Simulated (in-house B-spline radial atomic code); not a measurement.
# Mt⁹³⁺: excited configurations

Wanted: excitation energies of Mt⁹³⁺ as differences of total energies (ΔSCF).

Program: in-house B-spline radial atomic code version 1. Level of theory: Dirac-Hartree-Fock, average of configuration, Fermi nucleus, basis-set limit. These are calculated values, not measurements, unless marked.

### 1 What is computed

* element: meitnerium (Z = 109)
* charge: +93
* electrons: 16
* configuration: [Ne] 3s2 3p4
* Hamiltonian: Dirac-Coulomb
* nucleus: Fermi, rms radius 6.020 fm

Outer shells as boxes (Hund's rule):

[Ne] 3s2 3p4
```
[Ne] core
3s [↑↓]
3p [↑↓][↑ ][↑ ]
```

The boxes draw the filling by Hund's rule, which heavy ions in jj coupling don't follow; these runs average over all states of the configuration.

Input settings:

```ini
Z = 109
electrons = 16.0
configuration = [Ne] 3s2 3p4
hamiltonian = dirac
method = hf
spin_polarised = False
nucleus = fermi
rms_radius = 6.019619753085271
mass_number = 277
atomic_mass = 277.153525
speed_of_light = 137.035999084
```

This reference run was done before. Its total energy is -31233.895945 hartree, and its levels are (the highest eight at most):

| orbital | occupation | energy (eV) | <r> (bohr) |
| --- | --- | --- | --- |
| 1s1/2 | 2 | -188601.4 | 0.01034 |
| 2s1/2 | 2 | -45475.9 | 0.04208 |
| 2p1/2 | 2 | -44523.6 | 0.03296 |
| 2p3/2 | 4 | -35050.8 | 0.04543 |
| 3s1/2 | 2 | -17910.1 | 0.1064 |
| 3p1/2 | 1.33333 | -17551.2 | 0.09805 |
| 3p3/2 | 2.66667 | -14970.5 | 0.1171 |

### 2 [He] 2s2 2p5 3s2 3p4 6p1

Settings: those of step 1 with these lines changed.

```diff
@@ -2,3 +2,3 @@
 electrons = 16.0
-configuration = [Ne] 3s2 3p4
+configuration = [He] 2s2 2p5 3s2 3p4 6p1
 hamiltonian = dirac
```

Results of the run (chosen fields of its result record, rounded):

```text
{
  "status": "converged",
  "scf [iteration, energy, orbital gradient]": [
    [1, -29904.2437533, 22.2],
    [2, -29964.4918308, 0.509],
    [3, -29964.5267193, 0.248],
    [4, -29964.5349628, 0.12],
    [5, -29964.5375127, 0.00336],
    [6, -29964.5375146, 7.14e-06],
    [7, -29964.5375146, 5.98e-08]
  ],
  "energy [hartree]": {"total": -29964.5375146, "kinetic": 45325.8423775, "nuclear": -77025.9292209, "coulomb": 1985.12307691, "exact_exchange": -249.573748093},
  "breit [hartree]": {"gaunt": 57.26205, "retardation": -4.848452, "frequency_dependence": -1.712743},
  "qed [hartree]": {"self_energy": 72.70258, "uehling": -24.90071, "wichmann_kroll": 1.544049},
  "recoil [hartree]": 0.03890838,
  "total_with_corrections [hartree]": -29864.4518298,
  "orbitals [hartree, bohr; first row names the columns]": [
    ["name", "occ", "eps", "<r>"],
    ["1s1/2", 2.0, -6957.8549, 0.010331],
    ["2s1/2", 2.0, -1687.7524, 0.041948],
    ["2p1/2", 1.6667, -1655.9849, 0.03278],
    ["2p3/2", 3.3333, -1305.3255, 0.045124],
    ["3s1/2", 2.0, -666.50312, 0.10572],
    ["3p1/2", 1.3333, -654.04605, 0.097401],
    ["3p3/2", 2.6667, -557.71312, 0.11634],
    ["6p1/2", 0.33333, -141.34872, 0.4867],
    ["6p3/2", 0.66667, -130.94238, 0.52646]
  ],
  "sum_r [bohr^k]": {"-1": 707.3218, "1": 1.474364, "2": 0.3946147},
  "energy_minus_base [hartree]": 1269.35843,
  "energy_minus_base_with_corrections [hartree]": 1264.52182
}
```

Wall time 0.36 s (1 thread, shared host).

energy_minus_base is the energy less that of the reference run.

Radial density 4πr²n(r) and radial functions P(r) = rR(r):

```csv
r (bohr),4πr²n,2p3/2,3p3/2,6p3/2
0.00107,65.24,0.0444,0.0270,0.0098
0.00159,95.22,0.0893,0.0543,0.0197
0.00235,130.4,0.1756,0.1065,0.0386
0.00347,164.4,0.3382,0.2044,0.0739
0.00514,185.1,0.6364,0.3822,0.1377
0.00761,179.8,1.1470,0.6812,0.2438
0.0113,153.8,1.9496,1.1326,0.4001
0.0167,143.0,3.0051,1.6667,0.5727
0.0247,167.6,4.0538,2.0134,0.6451
0.0365,165.0,4.4889,1.6075,0.3955
0.0541,95.72,3.7138,-0.0609,-0.2918
0.0800,69.16,2.0049,-2.3465,-0.8223
0.118,61.19,0.5826,-3.1945,-0.0455
0.175,15.64,0.0642,-1.8090,1.0172
0.259,1.226,0.0013,-0.3748,-0.6336
0.384,0.1967,0.0000,-0.0191,-0.5053
0.568,3.284,0.0000,0.0000,1.8195
0.841,0.2319,0.0000,0.0000,0.5379
1.24,0.0001179,0.0000,0.0000,0.0127
1.84,6.982e-10,0.0000,0.0000,0.0000
```

Clear maxima of the radial density (full grid of the record): 0.0063, 0.030, 0.32, 0.57 bohr.

X-ray form factor of the spherical density:

| sinθ/λ (1/Å) | f (electrons) |
| --- | --- |
| 0 | 16.000 |
| 0.1 | 15.971 |
| 0.2 | 15.887 |
| 0.3 | 15.753 |
| 0.4 | 15.581 |
| 0.6 | 15.165 |
| 0.8 | 14.733 |
| 1 | 14.343 |
| 1.4 | 13.699 |
| 1.8 | 13.019 |
| 2.5 | 11.483 |
| 4 | 8.496 |
| 6 | 6.097 |

### 3 [Ne] 3s1 3p4 6f1

Settings: those of step 2 with these lines changed.

```diff
@@ -2,3 +2,3 @@
 electrons = 16.0
-configuration = [He] 2s2 2p5 3s2 3p4 6p1
+configuration = [Ne] 3s1 3p4 6f1
 hamiltonian = dirac
```

Results of the run:

```text
{
  "status": "converged",
  "scf [iteration, energy, orbital gradient]": [
    [1, -30639.9438569, 24.0],
    [2, -30700.7790977, 0.735],
    [3, -30700.8411481, 0.354],
    [4, -30700.8555429, 0.17],
    [5, -30700.8598821, 0.00639],
    [6, -30700.8598881, 5.37e-06],
    [7, -30700.8598881, 4.72e-08]
  ],
  "energy [hartree]": {"total": -30700.8598881, "kinetic": 46126.7780346, "nuclear": -78679.6397268, "coulomb": 2118.53838833, "exact_exchange": -266.536584184},
  "breit [hartree]": {"gaunt": 61.14477, "retardation": -5.24497, "frequency_dependence": -2.003698},
  "qed [hartree]": {"self_energy": 72.04846, "uehling": -24.53381, "wichmann_kroll": 1.526693},
  "recoil [hartree]": 0.03777681,
  "total_with_corrections [hartree]": -30597.8846704,
  "orbitals [hartree, bohr; first row names the columns]": [
    ["name", "occ", "eps", "<r>"],
    ["1s1/2", 2.0, -6941.1665, 0.010336],
    ["2s1/2", 2.0, -1678.8652, 0.042078],
    ["2p1/2", 2.0, -1644.7588, 0.032936],
    ["2p3/2", 4.0, -1295.9291, 0.045382],
    ["3s1/2", 1.0, -664.0316, 0.10605],
    ["3p1/2", 1.3333, -650.28373, 0.097757],
    ["3p3/2", 2.6667, -554.76576, 0.11675],
    ["6f5/2", 0.42857, -125.63248, 0.49555],
    ["6f7/2", 0.57143, -124.71564, 0.49996]
  ],
  "sum_r [bohr^k]": {"-1": 722.481, "1": 1.398024, "2": 0.3697095},
  "energy_minus_base [hartree]": 533.036057,
  "energy_minus_base_with_corrections [hartree]": 531.088982
}
```

Wall time 0.45 s (1 thread, shared host).

### 4 Run with [Ne] 3s2 3p3 7f1

Settings: those of step 3 with these lines changed.

```diff
@@ -2,3 +2,3 @@
 electrons = 16.0
-configuration = [Ne] 3s1 3p4 6f1
+configuration = [Ne] 3s2 3p3 7f1
 hamiltonian = dirac
```

Results of the run:

```text
{
  "status": "converged",
  "scf [iteration, energy, orbital gradient]": [
    [1, -30682.8234063, 23.7],
    [2, -30743.8631886, 0.736],
    [3, -30743.9219106, 0.355],
    [4, -30743.9355716, 0.171],
    [5, -30743.9397052, 0.00616],
    [6, -30743.9397105, 5.68e-06],
    [7, -30743.9397105, 3.67e-08]
  ],
  "energy [hartree]": {"total": -30743.9397105, "kinetic": 46386.4958706, "nuclear": -78973.5060633, "coulomb": 2114.98020573, "exact_exchange": -271.909723555},
  "breit [hartree]": {"gaunt": 61.0271, "retardation": -5.200962, "frequency_dependence": -1.915722},
  "qed [hartree]": {"self_energy": 73.12703, "uehling": -24.97307, "wichmann_kroll": 1.550485},
  "recoil [hartree]": 0.03863706,
  "total_with_corrections [hartree]": -30640.286202,
  "orbitals [hartree, bohr; first row names the columns]": [
    ["name", "occ", "eps", "<r>"],
    ["1s1/2", 2.0, -6941.6876, 0.010336],
    ["2s1/2", 2.0, -1679.7758, 0.042048],
    ["2p1/2", 2.0, -1645.1305, 0.032939],
    ["2p3/2", 4.0, -1296.3875, 0.045385],
    ["3s1/2", 2.0, -663.6768, 0.1061],
    ["3p1/2", 1.0, -651.2445, 0.097772],
    ["3p3/2", 2.0, -555.87992, 0.1167],
    ["7f5/2", 0.42857, -92.103679, 0.69978],
    ["7f7/2", 0.57143, -91.526353, 0.70482]
  ],
  "sum_r [bohr^k]": {"-1": 725.1905, "1": 1.598211, "2": 0.6453113},
  "energy_minus_base [hartree]": 489.956234,
  "energy_minus_base_with_corrections [hartree]": 488.687451
}
```

It took 0.39 s on 1 thread, shared host.

### 5 Configuration [He] 2s2 2p5 3s2 3p5

Settings: those of step 4 with these lines changed.

```diff
@@ -2,3 +2,3 @@
 electrons = 16.0
-configuration = [Ne] 3s2 3p3 7f1
+configuration = [He] 2s2 2p5 3s2 3p5
 hamiltonian = dirac
```

Results of the run:

```text
{
  "status": "converged",
  "scf [iteration, energy, orbital gradient]": [
    [1, -30355.406812, 112.0],
    [2, -30247.6045886, 31.0],
    [3, -30412.7724707, 7.37],
    [4, -30414.702813, 3.86],
    [5, -30415.3186811, 0.758],
    [6, -30415.4056164, 0.369],
    [7, -30415.4219868, 0.0634],
    [8, -30415.422842, 0.0263],
    [9, -30415.4228793, 0.00335],
    [10, -30415.4228813, 0.000541],
    [11, -30415.4228813, 0.000105],
    [12, -30415.4228813, 2.17e-05],
    [13, -30415.4228813, 4.11e-06],
    [14, -30415.4228813, 1.25e-06],
    [15, -30415.4228813, 2.08e-07]
  ],
  "energy [hartree]": {"total": -30415.4228813, "kinetic": 45911.195317, "nuclear": -78166.9611919, "coulomb": 2100.83539971, "exact_exchange": -260.492406123},
  "breit [hartree]": {"gaunt": 58.40494, "retardation": -5.01967, "frequency_dependence": -1.778241},
  "qed [hartree]": {"self_energy": 72.60752, "uehling": -24.93338, "wichmann_kroll": 1.546832},
  "recoil [hartree]": 0.03888112,
  "total_with_corrections [hartree]": -30314.5559931,
  "orbitals [hartree, bohr; first row names the columns]": [
    ["name", "occ", "eps", "<r>"],
    ["1s1/2", 2.0, -6948.0501, 0.010333],
    ["2s1/2", 2.0, -1679.8851, 0.041975],
    ["2p1/2", 1.6667, -1562.277, 0.030549],
    ["2p3/2", 3.3333, -1215.081, 0.042649],
    ["3s1/2", 2.0, -661.56055, 0.10597],
    ["3p1/2", 1.6667, -734.26353, 0.099896],
    ["3p3/2", 3.3333, -635.47524, 0.1192]
  ],
  "sum_r [bohr^k]": {"-1": 717.7905, "1": 1.073457, "2": 0.1128056},
  "energy_minus_base [hartree]": 818.473063,
  "energy_minus_base_with_corrections [hartree]": 814.41766
}
```

Wall time 0.42 s (1 thread, shared host).

### 6 [Ne] 3s1 3p4 4p1

Settings: those of step 5 with these lines changed.

```diff
@@ -2,3 +2,3 @@
 electrons = 16.0
-configuration = [He] 2s2 2p5 3s2 3p5
+configuration = [Ne] 3s1 3p4 4p1
 hamiltonian = dirac
```

Results of the run:

```text
{
  "status": "converged",
  "scf [iteration, energy, orbital gradient]": [
    [1, -30829.8977651, 24.4],
    [2, -30890.0031308, 0.78],
    [3, -30890.0740095, 0.375],
    [4, -30890.0903551, 0.18],
    [5, -30890.0952433, 0.00717],
    [6, -30890.0952512, 4e-06],
    [7, -30890.0952512, 2.39e-08]
  ],
  "energy [hartree]": {"total": -30890.0952512, "kinetic": 46379.8394776, "nuclear": -79169.8139808, "coulomb": 2167.66766279, "exact_exchange": -267.788410782},
  "breit [hartree]": {"gaunt": 61.65358, "retardation": -5.328708, "frequency_dependence": -2.031033},
  "qed [hartree]": {"self_energy": 72.14529, "uehling": -24.55049, "wichmann_kroll": 1.528055},
  "recoil [hartree]": 0.03774651,
  "total_with_corrections [hartree]": -30786.640814,
  "orbitals [hartree, bohr; first row names the columns]": [
    ["name", "occ", "eps", "<r>"],
    ["1s1/2", 2.0, -6936.9818, 0.010337],
    ["2s1/2", 2.0, -1675.4981, 0.042089],
    ["2p1/2", 2.0, -1641.2464, 0.032945],
    ["2p3/2", 4.0, -1292.6547, 0.045396],
    ["3s1/2", 1.0, -661.45304, 0.10611],
    ["3p1/2", 1.3333, -647.66421, 0.0978],
    ["3p3/2", 2.6667, -552.29714, 0.11683],
    ["4p1/2", 0.33333, -339.25417, 0.19602],
    ["4p3/2", 0.66667, -301.89311, 0.22206]
  ],
  "sum_r [bohr^k]": {"-1": 726.9783, "1": 1.113764, "2": 0.1401447},
  "energy_minus_base [hartree]": 343.800693,
  "energy_minus_base_with_corrections [hartree]": 342.332839
}
```

Run time: 0.28 s. Hardware: 1 thread, shared host.

### 7 Energies above the reference

| net move | configuration | energy above the reference (eV) | with Breit, QED, recoil (eV) | largest <r> (bohr) |
| --- | --- | --- | --- | --- |
| 3s → 4p | [Ne] 3s1 3p4 4p1 | 9355.29 | 9315.35 | 0.222 |
| 3p → 7f | [Ne] 3s2 3p3 7f1 | 13332.4 | 13297.9 | 0.705 |
| 3s → 6f | [Ne] 3s1 3p4 6f1 | 14504.7 | 14451.7 | 0.500 |
| 2p → 3p | [He] 2s2 2p5 3s2 3p5 | 22271.8 | 22161.4 | 0.119 |
| 2p → 6p | [He] 2s2 2p5 3s2 3p4 6p1 | 34541.0 | 34409.4 | 0.526 |

Quantum defects of the promoted electron, δ = n − ζ/√(−2ε) with ζ = 94 and ε its orbital energy in hartree:

| promotion | δ |
| --- | --- |
| 3s → 4p | 0.251 |
| 3p → 7f | 0.062 |
| 3s → 6f | 0.057 |
| 2p → 6p | 0.267 |

What this shows: The lowest of them is 3s → 4p at 9355.29 eV and the highest 2p → 6p at 34541.0 eV. Koopmans' estimate of the ionisation threshold is 14970.5 eV; 2 configurations exceed it by over 2 % and could autoionise. Of those tabulated, the defect is largest for 6p (0.27) and least for 6f (0.06); at this charge much of the defect is relativistic. Two partly filled shells share a symmetry and can mix in the average, which may lower the energy, for: 3s → 4p; 2p → 3p; 2p → 6p. These are averages over configurations, without correlation, not spectroscopic levels.
